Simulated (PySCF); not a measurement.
**Bromine: the same states on changed settings**

An exercise on one series of results from a longer session: the logs are not shown, and one member is left open.

Method: unrestricted determinants in a Gaussian basis, no spin-orbit coupling in the energies. Code: PySCF 2.14.0.

## Starting point

```
Element                                   : bromine (Z = 35)
Basis                                     : aug-cc-pVDZ-PP with ECP10MDF (5s4p3d, 32 functions)
Hamiltonian                               : a scalar-relativistic core potential
State 1                                   : Br: [Ar] 3d10 4s2 4p5, 2P determinant
State 2                                   : Br⁺: [Ar] 3d10 4s2 4p4, high-spin 3P determinant
Methods                                   : UHF, B3LYP, r2SCAN, MP2, CCSD(T)
Core shells frozen in the correlated runs : valence: 3s2 3p6 3d10 (for Br)
```

The outer shells:

Br [Ar] 3d10 4s2 4p5
```
[Ar] core
3d [↑↓][↑↓][↑↓][↑↓][↑↓]
4s [↑↓]
4p [↑↓][↑↓][↑ ]
```

Br+ [Ar] 3d10 4s2 4p4
```
[Ar] core
3d [↑↓][↑↓][↑↓][↑↓][↑↓]
4s [↑↓]
4p [↑↓][↑ ][↑ ]
```

The sound run (aug-cc-pVDZ-PP with ECP10, a scalar-relativistic core potential, symmetry-adapted start, fine grid, valence correlation) gave:

| species | method | energy (hartree) |
| --- | --- | --- |
| Br | UHF | -415.47480 |
| Br | B3LYP | -416.86194 |
| Br | r2SCAN | -416.67026 |
| Br | MP2 (valence) | -415.57377 |
| Br | CCSD(T) (valence) | -415.59042 |
| Br⁺ | UHF | -415.07975 |
| Br⁺ | B3LYP | -416.42458 |
| Br⁺ | r2SCAN | -416.23450 |
| Br⁺ | MP2 (valence) | -415.15450 |
| Br⁺ | CCSD(T) (valence) | -415.17139 |

One driver process ran all states and methods and kept the integrals in memory. Each run is shown as a PySCF script that sums up its settings (the driver passes frozen orbitals as a list and adds second-order terms of double hybrids); the logs are those of the runs themselves.

The first run:

It was started by

```console
OMP_NUM_THREADS=1 python atomrun2.py TASK.json OUT
```

Contents of input.py:

```python
from pyscf import gto, scf, dft, mp, cc
import basis_set_exchange as bse
txt = bse.get_basis("aug-cc-pVDZ-PP", elements=["Br"], fmt="nwchem", header=False)
cut = txt.index("\nECP")
mol = gto.M(atom="Br 0 0 0", charge=0, spin=1, symmetry="D2h",
            basis=gto.basis.parse(txt[:cut]),
            ecp={"Br": gto.basis.parse_ecp(txt[cut:])})
mf = scf.UHF(mol)
mf.irrep_nelec = {'Ag': (4, 4), 'B1g': (1, 1), 'B2g': (1, 1), 'B3g': (1, 1), 'B1u': (2, 2), 'B2u': (2, 2), 'B3u': (2, 1)}
mf.init_guess = "1e"
mf.max_cycle = 50
mf.kernel()
```

Steps of the session up to this table: Changed run, Br, method by method; Changed run, Br⁺: the ladder of methods.

One table of the session follows, with a row left open; its other results are not shown here.

Ionisation energy of Br:

| method | sound run (eV) |
| --- | --- |
| UHF | 10.750 |
| B3LYP | 11.901 |
| r2SCAN | ? |
| MP2 | 11.409 |
| SCS-MP2 | 11.384 |
| CCSD | 11.384 |
| CCSD(T) | 11.402 |

Q: Estimate the row for r2SCAN from the others.

The run gave: sound run (eV): 11.858. In the column «sound run (eV)» it lies between MP2 (11.409) and B3LYP (11.901).

Time and hardware: 20 of the runs behind this (PySCF) took 0.01 to 0.69 s of wall time each (median 0.18 s), on one thread of Arm Neoverse V2. The hosts were shared, so the times are rough. Work shared with other runs, such as the integrals, isn't counted.
